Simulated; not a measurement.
Runs of the program on InAg. The structure is cubic, space group Pm-3m (No. 221). Conventional cell: a = 3.465 Å, b = 3.465 Å, c = 3.465 Å, α = 90.00°, β = 90.00°, γ = 90.00°. Around In (site symmetry m-3m) lie 8 Ag at 3.00 Å. Ag (site symmetry m-3m) is surrounded by 8 In at 3.00 Å. The cell comes from a database or a generator and needn't be the stable form of this composition.

```tsv
task	level	cell	cutoff (eV)	points for each segment of the path	gap on the mesh (eV)	pressure (GPa)	relaxed volume (Å³/atom)
relaxation of cell and atoms	HSE06	relaxed	420	-	none	0.0	(b)
single point	r2SCAN0	as given	500	-	none	-1.7	-
relaxation of cell and atoms	HSEsol	relaxed	420	-	none	0.0	19.80
single point	PBE0	as given	420	-	none	-0.6	-
single point	B3LYP	as given	420	-	none	3.9	-
band structure	HSE03	as given	420	4	none	-0.1	-
relaxation of cell and atoms	B3LYP	relaxed	420	-	none	0.0	(a)
relaxation of cell and atoms	HSE03	relaxed	420	-	none	0.0	20.77
```

Alike in all rows: potentials or basis built-in PAW; no spin polarisation; k mesh 4 × 4 × 4; smearing fermi-dirac 0.05 eV; the mesh is coarse, so values aren't converged.

Question: Fill in the values left out.

Answer: (a) 22.02; (b) 20.69.

Caveats: all runs use coarse meshes; the PAW data sets come from PBE, with cores solved anew for the run's functional, which leaves a small shift of forces and pressure; the plane-wave basis is chosen anew once the cell has moved, so the energies of steps on either side of that aren't comparable (some runs); the thresholds are loose for stress (some runs); spin-orbit coupling is left out, which moves the levels of the heavy elements (some runs).

A k mesh can miss the band edges, and the runs leave out spin-orbit coupling on Ag, In.

A gap of «none» marks a metal or a gap under the smearing width.

Timing: 8 timed runs behind this (inputs of 2 atoms) needed 10 to 71 s of wall time each (median 38 s), on 2 threads of various AMD EPYC, Arm Neoverse and Intel Xeon processors, plus one NVIDIA H100 GPU for 6 of the runs. Of these: r2SCAN0 single point, 10 s on one NVIDIA H100 GPU, with 2 threads; PBE0 single point, 20 s on 2 threads; HSE03 band structure, 44 s on one NVIDIA H100 GPU, with 2 threads; HSEsol cell relaxation, 71 s on 2 threads. The times give a sense of scale, and aren't a controlled comparison. The hosts were shared with other jobs. The program was a development build.
